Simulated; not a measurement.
# FGe₂H₅O: a spread of methods and bases

Aim: run FGe₂H₅O under a spread of inputs, and see what each costs and gives.

Program: an electronic-structure code, Gaussian basis. Level of theory: the settings change from run to run. These are calculated values, not measurements.

**1. The geometry**

The structure was relaxed beforehand with PBE0-D4 in a triple-zeta def2 set.

SMILES `[F][GeH2][O][GeH3]`, 9 atoms, charge 0, spin multiplicity 1.

Atoms are counted from 1 here; the program's logs count them from 0.

Bond lengths: F1–Ge2 1.730 Å, Ge2–O3 1.749 Å, Ge2–H5 1.535 Å, Ge2–H6 1.535 Å, O3–Ge4 1.776 Å, Ge4–H7 1.540 Å, Ge4–H8 1.540 Å, Ge4–H9 1.531 Å. Angles: F1–Ge2–O3 104.2°, F1–Ge2–H5 106.8°, F1–Ge2–H6 106.8°, O3–Ge2–H5 111.2°, O3–Ge2–H6 111.2°, H5–Ge2–H6 115.9°, Ge2–O3–Ge4 132.3°, O3–Ge4–H7 108.8°, O3–Ge4–H8 108.8°, O3–Ge4–H9 105.4°, H7–Ge4–H8 110.2°, H7–Ge4–H9 111.7°, H8–Ge4–H9 111.7°.

**2. wB97X-V/def2-mTZVPP**

This run has atoms shaken by 0.03 Å.

Input file in.yaml:

```yaml
crystal:
  periodic: [false, false, false]
  atoms:
    - {symbol: F, position_ang: [-2.386756, 1.825611, 0.120490]}
    - {symbol: Ge, position_ang: [-0.721332, 1.362652, 0.172259]}
    - {symbol: O, position_ang: [-0.564282, -0.355743, -0.147373]}
    - {symbol: Ge, position_ang: [0.715334, -1.425039, -0.220965]}
    - {symbol: H, position_ang: [-0.016971, 2.167758, -0.916866]}
    - {symbol: H, position_ang: [-0.299424, 1.756356, 1.651414]}
    - {symbol: H, position_ang: [1.469253, -1.501422, 1.177983]}
    - {symbol: H, position_ang: [1.739540, -1.019035, -1.320220]}
    - {symbol: H, position_ang: [0.101274, -2.796284, -0.526340]}
basis:
  gaussian: {orbitals: def2-mTZVPP}
hamiltonian: {xc: {name: wB97X-V}}
output: {forces: true}
```

Run with:

```bash
$ dft run in.yaml --threads 4 --pin off --events-out ev --progress --plain --max-ram 10444MiB
```

The log of the run:

```text
Functional definition: wB97X-V
  name "wB97X-V"
  cite "Mardirossian & Head-Gordon, Phys. Chem. Chem. Phys. 16, 9904 (2014) doi:10.1039/C3CP54374A"
  cite "Becke, J. Chem. Phys. 107, 8554 (1997) doi:10.1063/1.475007"
  cite "Vydrov & Van Voorhis, J. Chem. Phys. 133, 244103 (2010) doi:10.1063/1.3521275"
  parameter omega = 0.3/bohr
  parameter cx = 0.167
  parameter cx1 = 0.603
  parameter cx2 = 1.194
  parameter css0 = 0.556
  parameter css1 = -0.257
  parameter cos0 = 1.219
  parameter cos1 = -1.850
  parameter b = 6.0
  parameter c = 0.01
  exchange = spin_sum(e_x_unif_sr(omega)*poly(b97_u_x, 1 - cx, cx1, cx2)) + cx*exact_x_sr(omega) + exact_x_lr(omega)
  correlation = spin_sum(e_c_pw_same_spin*poly(b97_u_same, css0, css1))
      + integral(e_c_pw_opposite_spin*poly(b97_u_opposite, cos0, cos1)) + vv10(b, c)
1340 factors; integrals over basis functions are off by at most 1.5e-3 eV
338 factors; integrals over basis functions are off by at most 7.3e-6 eV
mean field evaluation 1: about -117867.4699 eV, gradient 6.3e1 eV
mean field evaluation 2: about -117863.8615 eV, gradient 8.2e1 eV
mean field evaluation 4: about -117873.2602 eV, gradient 2.9e0 eV
mean field evaluation 8: about -117873.2894 eV, gradient 1.4e-1 eV
mean field evaluation 16: about -117873.2894 eV, gradient 4.8e-5 eV
mean field -117873.28939419 eV, -4331.7634878511 hartree, gradient 1.8e-5 eV, S^2 0.000000; 0 other end points of the search recorded, 0 dependent functions left out
the calculation of the forces begins
reference -117873.28939245 eV, -4331.7634877874 hartree; 43, 43 occupied and 102, 102 virtual orbitals, 1340 factors
Total energy: -117873.28939245 eV, -4331.7634877874 hartree
Atom 0 at    -2.386756     1.825611     0.120490 Å, force    -0.333852    -0.236547    -0.169778 eV/Å
Atom 1 at    -0.721332     1.362652     0.172259 Å, force     0.636915     0.659148     1.052232 eV/Å
Atom 2 at    -0.564282    -0.355743    -0.147373 Å, force    -2.951062     2.610718     0.227452 eV/Å
Atom 3 at     0.715334    -1.425039    -0.220965 Å, force     3.364444    -2.723686     0.358942 eV/Å
Atom 4 at    -0.016971     2.167758    -0.916866 Å, force     0.008776    -0.052811    -0.077147 eV/Å
Atom 5 at    -0.299424     1.756356     1.651414 Å, force    -0.138991    -0.421840    -0.862770 eV/Å
Atom 6 at     1.469253    -1.501422     1.177983 Å, force    -0.386525     0.133868    -0.706123 eV/Å
Atom 7 at     1.739540    -1.019035    -1.320220 Å, force    -0.253476    -0.010794     0.219547 eV/Å
Atom 8 at     0.101274    -2.796284    -0.526340 Å, force     0.053771     0.041944    -0.042355 eV/Å
Dipole moment:     0.517135    -0.016462     0.004319 e Å
```

Wall time 5 s (4 threads of Intel Xeon Platinum 8375C at 2.90GHz, shared host); peak memory 0.51 GiB.

Largest force 4.344 eV/Å, dipole 2.49 D.

**3. RPA/def2-SVPD**

Options: unrestricted orbitals, correlated electrons set to all, high accuracy.

Input file in.yaml:

```yaml
crystal:
  periodic: [false, false, false]
  atoms:
    - {symbol: F, position_ang: [-2.387665, 1.757057, 0.071893]}
    - {symbol: Ge, position_ang: [-0.700363, 1.389630, 0.183242]}
    - {symbol: O, position_ang: [-0.615141, -0.330564, -0.120869]}
    - {symbol: Ge, position_ang: [0.749583, -1.464674, -0.195103]}
    - {symbol: H, position_ang: [0.000706, 2.184808, -0.927161]}
    - {symbol: H, position_ang: [-0.268594, 1.721004, 1.618648]}
    - {symbol: H, position_ang: [1.467312, -1.467194, 1.167139]}
    - {symbol: H, position_ang: [1.714845, -1.008245, -1.304539]}
    - {symbol: H, position_ang: [0.127717, -2.828122, -0.510453]}
basis:
  gaussian: {orbitals: def2-SVPD}
magnetization: {spin_polarized: true, initial_magnetization: 0}
hamiltonian: {xc: {name: HF}}
correlation: {method: rpa, electrons: all}
accuracy: high
```

Same command.

The log of the run:

```text
Functional definition: HF
  name "HF"
  cite "Fock, Z. Phys. 61, 126 (1930) doi:10.1007/BF01340294"
  parent pbe
  exchange = exact_x
  correlation = 0
3231 factors; integrals over basis functions are off by at most 4.3e-9 eV
mean field evaluation 1: about -117749.3770 eV, gradient 3.2e1 eV
mean field evaluation 2: about -117749.4254 eV, gradient 3.2e1 eV
mean field evaluation 4: about -117753.5492 eV, gradient 2.3e0 eV
mean field evaluation 8: about -117753.5917 eV, gradient 2.4e-4 eV
mean field -117753.59165278 eV, -4327.3646769887 hartree, gradient 7.8e-9 eV, S^2 0.000000; 0 other end points of the search recorded, 0 dependent functions left out
reference -117753.59165278 eV, -4327.3646769887 hartree; 43, 43 occupied and 119, 119 virtual orbitals, 3231 factors
Total energy: -117782.16939730 eV, -4328.4148897289 hartree
```

Run time: 16 s. Hardware: 4 threads of Intel Xeon Platinum 8375C at 2.90GHz, shared host; peak memory 1.4 GiB.

⟨S²⟩ 0.000.

**4. B3LYP/def2-TZVP**

Set apart from the defaults: coordinates scaled by 1.05, relativity set to none.

Input file in.yaml:

```yaml
crystal:
  periodic: [false, false, false]
  atoms:
    - {symbol: F, position_ang: [-2.507048, 1.844910, 0.075488]}
    - {symbol: Ge, position_ang: [-0.735381, 1.459111, 0.192404]}
    - {symbol: O, position_ang: [-0.645898, -0.347092, -0.126913]}
    - {symbol: Ge, position_ang: [0.787062, -1.537908, -0.204858]}
    - {symbol: H, position_ang: [0.000742, 2.294049, -0.973519]}
    - {symbol: H, position_ang: [-0.282024, 1.807055, 1.699581]}
    - {symbol: H, position_ang: [1.540677, -1.540553, 1.225496]}
    - {symbol: H, position_ang: [1.800588, -1.058658, -1.369766]}
    - {symbol: H, position_ang: [0.134103, -2.969528, -0.535976]}
basis:
  gaussian: {orbitals: def2-TZVP}
hamiltonian: {xc: {name: B3LYP}, pseudopotentials: {relativity: none}}
output: {forces: true}
```

Launched as before.

The log of the run:

```text
Functional definition: B3LYP
  name "B3LYP"
  cite "Stephens, Devlin, Chabalowski & Frisch, J. Phys. Chem. 98, 11623 (1994) doi:10.1021/j100096a001"
  cite "Becke, Phys. Rev. A 38, 3098 (1988) doi:10.1103/PhysRevA.38.3098"
  cite "Lee, Yang & Parr, Phys. Rev. B 37, 785 (1988) doi:10.1103/PhysRevB.37.785"
  cite "Vosko, Wilk & Nusair, Can. J. Phys. 58, 1200 (1980) doi:10.1139/p80-159"
  parameter a0 = 0.2
  parameter ax = 0.72
  parameter ac = 0.81
  exchange = (1 - a0 - ax)*slater_x + ax*b88_x + a0*exact_x
  correlation = (1 - ac)*vwn_rpa_c + ac*lyp_c
1305 factors; their error is unknown
mean field evaluation 1: about -117879.5161 eV, gradient 7.5e1 eV
mean field evaluation 2: about -117832.3572 eV, gradient 1.7e2 eV
mean field evaluation 4: about -117887.3262 eV, gradient 1.5e1 eV
mean field evaluation 8: about -117887.6370 eV, gradient 1.7e-1 eV
mean field evaluation 16: about -117888.0775 eV, gradient 8.2e-5 eV
mean field -117888.07750285 eV, -4332.3069408207 hartree, gradient 1.5e-5 eV, S^2 0.000000; 0 other end points of the search recorded, 0 dependent functions left out
the calculation of the forces begins
reference -117888.07779262 eV, -4332.3069514696 hartree; 43, 43 occupied and 145, 145 virtual orbitals, 1305 factors
Total energy: -117888.07779262 eV, -4332.3069514696 hartree
Atom 0 at    -2.507048     1.844910     0.075488 Å, force     1.730650    -0.387907     0.112120 eV/Å
Atom 1 at    -0.735381     1.459111     0.192404 Å, force    -0.601531    -0.607362    -0.175034 eV/Å
Atom 2 at    -0.645898    -0.347092    -0.126913 Å, force     0.959294     0.677282     0.215943 eV/Å
Atom 3 at     0.787062    -1.537908    -0.204858 Å, force    -0.360382     0.415239     0.040704 eV/Å
Atom 4 at     0.000742     2.294049    -0.973519 Å, force    -0.554541    -0.573672     0.795363 eV/Å
Atom 5 at    -0.282024     1.807055     1.699581 Å, force    -0.360844    -0.239528    -1.040382 eV/Å
Atom 6 at     1.540677    -1.540553     1.225496 Å, force    -0.520930     0.006185    -0.959703 eV/Å
Atom 7 at     1.800588    -1.058658    -1.369766 Å, force    -0.695247    -0.316732     0.780105 eV/Å
Atom 8 at     0.134103    -2.969528    -0.535976 Å, force     0.403529     1.026495     0.230884 eV/Å
Dipole moment:     0.716736    -0.104679     0.054491 e Å
```

It took 2.4 s on 4 threads of Intel Xeon Platinum 8375C at 2.90GHz, shared host; peak memory 0.56 GiB.

Largest force 1.777 eV/Å, dipole 3.49 D.

**5. RPA/ANO-RCC-VTZP**

This run has multiplicity 3, restricted open-shell orbitals.

Input file in.yaml:

```yaml
crystal:
  periodic: [false, false, false]
  atoms:
    - {symbol: F, position_ang: [-2.387665, 1.757057, 0.071893]}
    - {symbol: Ge, position_ang: [-0.700363, 1.389630, 0.183242]}
    - {symbol: O, position_ang: [-0.615141, -0.330564, -0.120869]}
    - {symbol: Ge, position_ang: [0.749583, -1.464674, -0.195103]}
    - {symbol: H, position_ang: [0.000706, 2.184808, -0.927161]}
    - {symbol: H, position_ang: [-0.268594, 1.721004, 1.618648]}
    - {symbol: H, position_ang: [1.467312, -1.467194, 1.167139]}
    - {symbol: H, position_ang: [1.714845, -1.008245, -1.304539]}
    - {symbol: H, position_ang: [0.127717, -2.828122, -0.510453]}
basis:
  gaussian: {orbitals: ANO-RCC-VTZP}
magnetization: {spin_polarized: false, initial_magnetization: 2}
hamiltonian: {xc: {name: HF}}
correlation: {method: rpa}
```

The command is unchanged.

The log of the run:

```text
Functional definition: HF
  name "HF"
  cite "Fock, Z. Phys. 61, 126 (1930) doi:10.1007/BF01340294"
  parent pbe
  exchange = exact_x
  correlation = 0
1328 factors; integrals over basis functions are off by at most 1.3e-3 eV
mean field evaluation 1: about -118946.6917 eV, gradient 4.5e1 eV
mean field evaluation 2: about -118946.8229 eV, gradient 4.6e1 eV
mean field evaluation 4: about -118952.1407 eV, gradient 8.6e0 eV
mean field evaluation 8: about -118953.8821 eV, gradient 2.0e0 eV
mean field evaluation 16: about -118953.9793 eV, gradient 1.8e-1 eV
mean field evaluation 32: about -118945.7732 eV, gradient 4.2e1 eV
mean field evaluation 64: about -118953.8403 eV, gradient 2.3e0 eV
mean field evaluation 96: about -118947.1940 eV, gradient 4.3e1 eV
mean field evaluation 128: about -118951.3317 eV, gradient 8.5e0 eV
mean field evaluation 160: about -118952.7706 eV, gradient 1.0e1 eV
mean field -118953.97995747 eV, -4371.4781335336 hartree, gradient 2.5e-6 eV, S^2 2.000000; 9 other end points of the search recorded, 0 dependent functions left out
mean field evaluation 192: about -118954.1284 eV, gradient 2.8e0 eV
mean field evaluation 224: about -118953.9250 eV, gradient 6.7e0 eV
mean field evaluation 256: about -118951.4315 eV, gradient 5.7e0 eV
mean field evaluation 288: about -118953.6490 eV, gradient 6.4e-2 eV
20 core orbitals not correlated: weight in the atoms' cores, before any rotation towards them, 1.000 or more for the frozen orbitals, at most 0.000 for the correlated occupied ones
reference -118953.97995747 eV, -4371.4781335336 hartree; 24, 22 occupied and 172, 174 virtual orbitals, 1328 factors
Total energy: -118997.90321881 eV, -4373.0922836154 hartree
Relativity: scalar
```

Wall time 56 s (4 threads of Intel Xeon Platinum 8375C at 2.90GHz, shared host); peak memory 1 GiB.

**6. HSE06/cc-pVTZ**

This run has multiplicity 3, restricted open-shell orbitals, atoms shaken by 0.03 Å, a grid of angular degree 11, high accuracy, the search for lower states set to full.

Input file in.yaml:

```yaml
crystal:
  periodic: [false, false, false]
  atoms:
    - {symbol: F, position_ang: [-2.395609, 1.842268, 0.097113]}
    - {symbol: Ge, position_ang: [-0.729867, 1.394506, 0.163227]}
    - {symbol: O, position_ang: [-0.569648, -0.316678, -0.132532]}
    - {symbol: Ge, position_ang: [0.749435, -1.508168, -0.230561]}
    - {symbol: H, position_ang: [-0.013363, 2.153927, -0.937739]}
    - {symbol: H, position_ang: [-0.265027, 1.686753, 1.594855]}
    - {symbol: H, position_ang: [1.409275, -1.519076, 1.194329]}
    - {symbol: H, position_ang: [1.709476, -0.979251, -1.318405]}
    - {symbol: H, position_ang: [0.144641, -2.824888, -0.517377]}
basis:
  gaussian: {orbitals: cc-pVTZ, final_grid: {core_spheres: 5, valence_spheres: 4, degree: 11}}
magnetization: {spin_polarized: false, initial_magnetization: 2}
hamiltonian: {xc: {name: HSE06}}
accuracy: high
scf: {lower_state_search: full}
output: {forces: true}
```

Same command.

The log of the run:

```text
Functional definition: HSE06
  name "HSE06"
  cite "Heyd, Scuseria & Ernzerhof, J. Chem. Phys. 118, 8207 (2003) doi:10.1063/1.1564060"
  cite "Krukau, Vydrov, Izmaylov & Scuseria, J. Chem. Phys. 125, 224106 (2006) doi:10.1063/1.2404663"
  cite "Heyd & Scuseria, J. Chem. Phys. 120, 7274 (2004) doi:10.1063/1.1668634"
  cite "Ernzerhof & Perdew, J. Chem. Phys. 109, 3313 (1998) doi:10.1063/1.476928"
  cite "Perdew, Burke & Ernzerhof, Phys. Rev. Lett. 77, 3865 (1996) doi:10.1103/PhysRevLett.77.3865"
  parent pbe
  parameter a = 0.25
  parameter omega = 0.11/bohr
  # The whole range is PBE's own exchange, as in plane waves. The composition of these papers is wPBEh.
  exchange = pbe_x - a*pbe_x_sr(omega) + a*exact_x_sr(omega)
  correlation = pbe_c
3640 factors; integrals over basis functions are off by at most 6.6e-9 eV
109 factors; integrals over basis functions are off by at most 1.8e-9 eV
mean field evaluation 1: about -117854.6099 eV, gradient 6.3e1 eV
mean field evaluation 2: about -117854.6674 eV, gradient 6.3e1 eV
mean field evaluation 4: about -117856.7102 eV, gradient 4.0e1 eV
mean field evaluation 8: about -117861.8197 eV, gradient 7.5e0 eV
mean field evaluation 16: about -117861.9674 eV, gradient 1.2e-1 eV
mean field evaluation 32: about -117861.9676 eV, gradient 3.3e-6 eV
mean field evaluation 64: about -117861.1634 eV, gradient 7.3e-1 eV
mean field evaluation 96: about -117859.1493 eV, gradient 3.2e0 eV
mean field evaluation 128: about -117743.5825 eV, gradient 1.4e2 eV
mean field evaluation 160: about -117734.2546 eV, gradient 1.7e2 eV
mean field evaluation 192: about -117861.9676 eV, gradient 2.2e-2 eV
mean field evaluation 224: about -117861.8955 eV, gradient 1.0e0 eV
mean field evaluation 256: about -117853.3951 eV, gradient 5.3e1 eV
mean field evaluation 288: about -117861.9676 eV, gradient 4.4e-6 eV
mean field evaluation 320: about -117861.9676 eV, gradient 1.2e-2 eV
mean field evaluation 352: about -117861.9576 eV, gradient 9.3e-1 eV
mean field evaluation 384: about -117859.8168 eV, gradient 1.9e1 eV
mean field evaluation 416: about -117861.9676 eV, gradient 1.8e-7 eV
mean field -117861.96755850 eV, -4331.3474180641 hartree, gradient 1.7e-8 eV, S^2 2.000000; 15 other end points of the search recorded, 0 dependent functions left out
the calculation of the forces begins
reference -117861.96756411 eV, -4331.3474182699 hartree; 44, 42 occupied and 172, 174 virtual orbitals, 3640 factors
Total energy: -117861.96756411 eV, -4331.3474182699 hartree
Atom 0 at    -2.395609     1.842268     0.097113 Å, force    -0.382802     0.156120    -0.014296 eV/Å
Atom 1 at    -0.729867     1.394506     0.163227 Å, force    -0.229709     2.550992     0.641498 eV/Å
Atom 2 at    -0.569648    -0.316678    -0.132532 Å, force    -2.312977    -0.455065    -0.176159 eV/Å
Atom 3 at     0.749435    -1.508168    -0.230561 Å, force     3.066955    -2.286668     0.070325 eV/Å
Atom 4 at    -0.013363     2.153927    -0.937739 Å, force     0.154543     0.365670    -0.146316 eV/Å
Atom 5 at    -0.265027     1.686753     1.594855 Å, force     0.074609     0.175018     0.031941 eV/Å
Atom 6 at     1.409275    -1.519076     1.194329 Å, force    -0.083738     0.248397    -0.390424 eV/Å
Atom 7 at     1.709476    -0.979251    -1.318405 Å, force     0.044310     0.038502     0.224800 eV/Å
Atom 8 at     0.144641    -2.824888    -0.517377 Å, force    -0.331190    -0.792965    -0.241369 eV/Å
Dipole moment:     0.376501     0.194840     0.071757 e Å
```

Wall time 60 s (4 threads of Intel Xeon Platinum 8375C at 2.90GHz, shared host); peak memory 1.7 GiB.

Largest force 3.826 eV/Å, dipole 2.07 D.

**7. MP2/x2c-TZVPPall**

This run has atoms shaken by 0.03 Å, finite nuclei, high accuracy.

Input file in.yaml:

```yaml
crystal:
  periodic: [false, false, false]
  atoms:
    - {symbol: F, position_ang: [-2.404911, 1.759590, 0.029384]}
    - {symbol: Ge, position_ang: [-0.711726, 1.426506, 0.148208]}
    - {symbol: O, position_ang: [-0.591727, -0.352421, -0.138991]}
    - {symbol: Ge, position_ang: [0.741388, -1.423289, -0.242354]}
    - {symbol: H, position_ang: [-0.027175, 2.193926, -0.962252]}
    - {symbol: H, position_ang: [-0.223754, 1.705309, 1.621053]}
    - {symbol: H, position_ang: [1.461680, -1.473464, 1.113963]}
    - {symbol: H, position_ang: [1.732415, -1.003347, -1.296956]}
    - {symbol: H, position_ang: [0.153579, -2.820302, -0.522029]}
basis:
  gaussian: {orbitals: x2c-TZVPPall, nuclear_model: gaussian}
hamiltonian: {xc: {name: HF}}
correlation: {method: mp2}
accuracy: high
```

The command is unchanged.

The log of the run:

```text
Functional definition: HF
  name "HF"
  cite "Fock, Z. Phys. 61, 126 (1930) doi:10.1007/BF01340294"
  parent pbe
  exchange = exact_x
  correlation = 0
3870 factors; integrals over basis functions are off by at most 2.1e-8 eV
mean field evaluation 1: about -118954.7901 eV, gradient 4.8e1 eV
mean field evaluation 2: about -118954.9503 eV, gradient 4.8e1 eV
mean field evaluation 4: about -118959.2405 eV, gradient 3.5e0 eV
mean field evaluation 8: about -118959.2909 eV, gradient 3.0e-1 eV
mean field evaluation 16: about -118959.2919 eV, gradient 3.3e-7 eV
mean field -118959.29192020 eV, -4371.6733445633 hartree, gradient 2.2e-8 eV, S^2 0.000000; 0 other end points of the search recorded, 0 dependent functions left out
20 core orbitals not correlated: weight in the atoms' cores, before any rotation towards them, 1.000 or more for the frozen orbitals, at most 0.000 for the correlated occupied ones
reference -118959.29192020 eV, -4371.6733445633 hartree; 23, 23 occupied and 185, 185 virtual orbitals, 3870 factors
second order -27.65638905 eV of doubles, -0.00000000 eV of singles
Total energy: -118986.94830925 eV, -4372.6896981146 hartree
Relativity: scalar
```

Run time: 9 s. Hardware: 4 threads of Intel Xeon Platinum 8375C at 2.90GHz, shared host; peak memory 1.4 GiB.

(Part 1 of 2 ends here.)
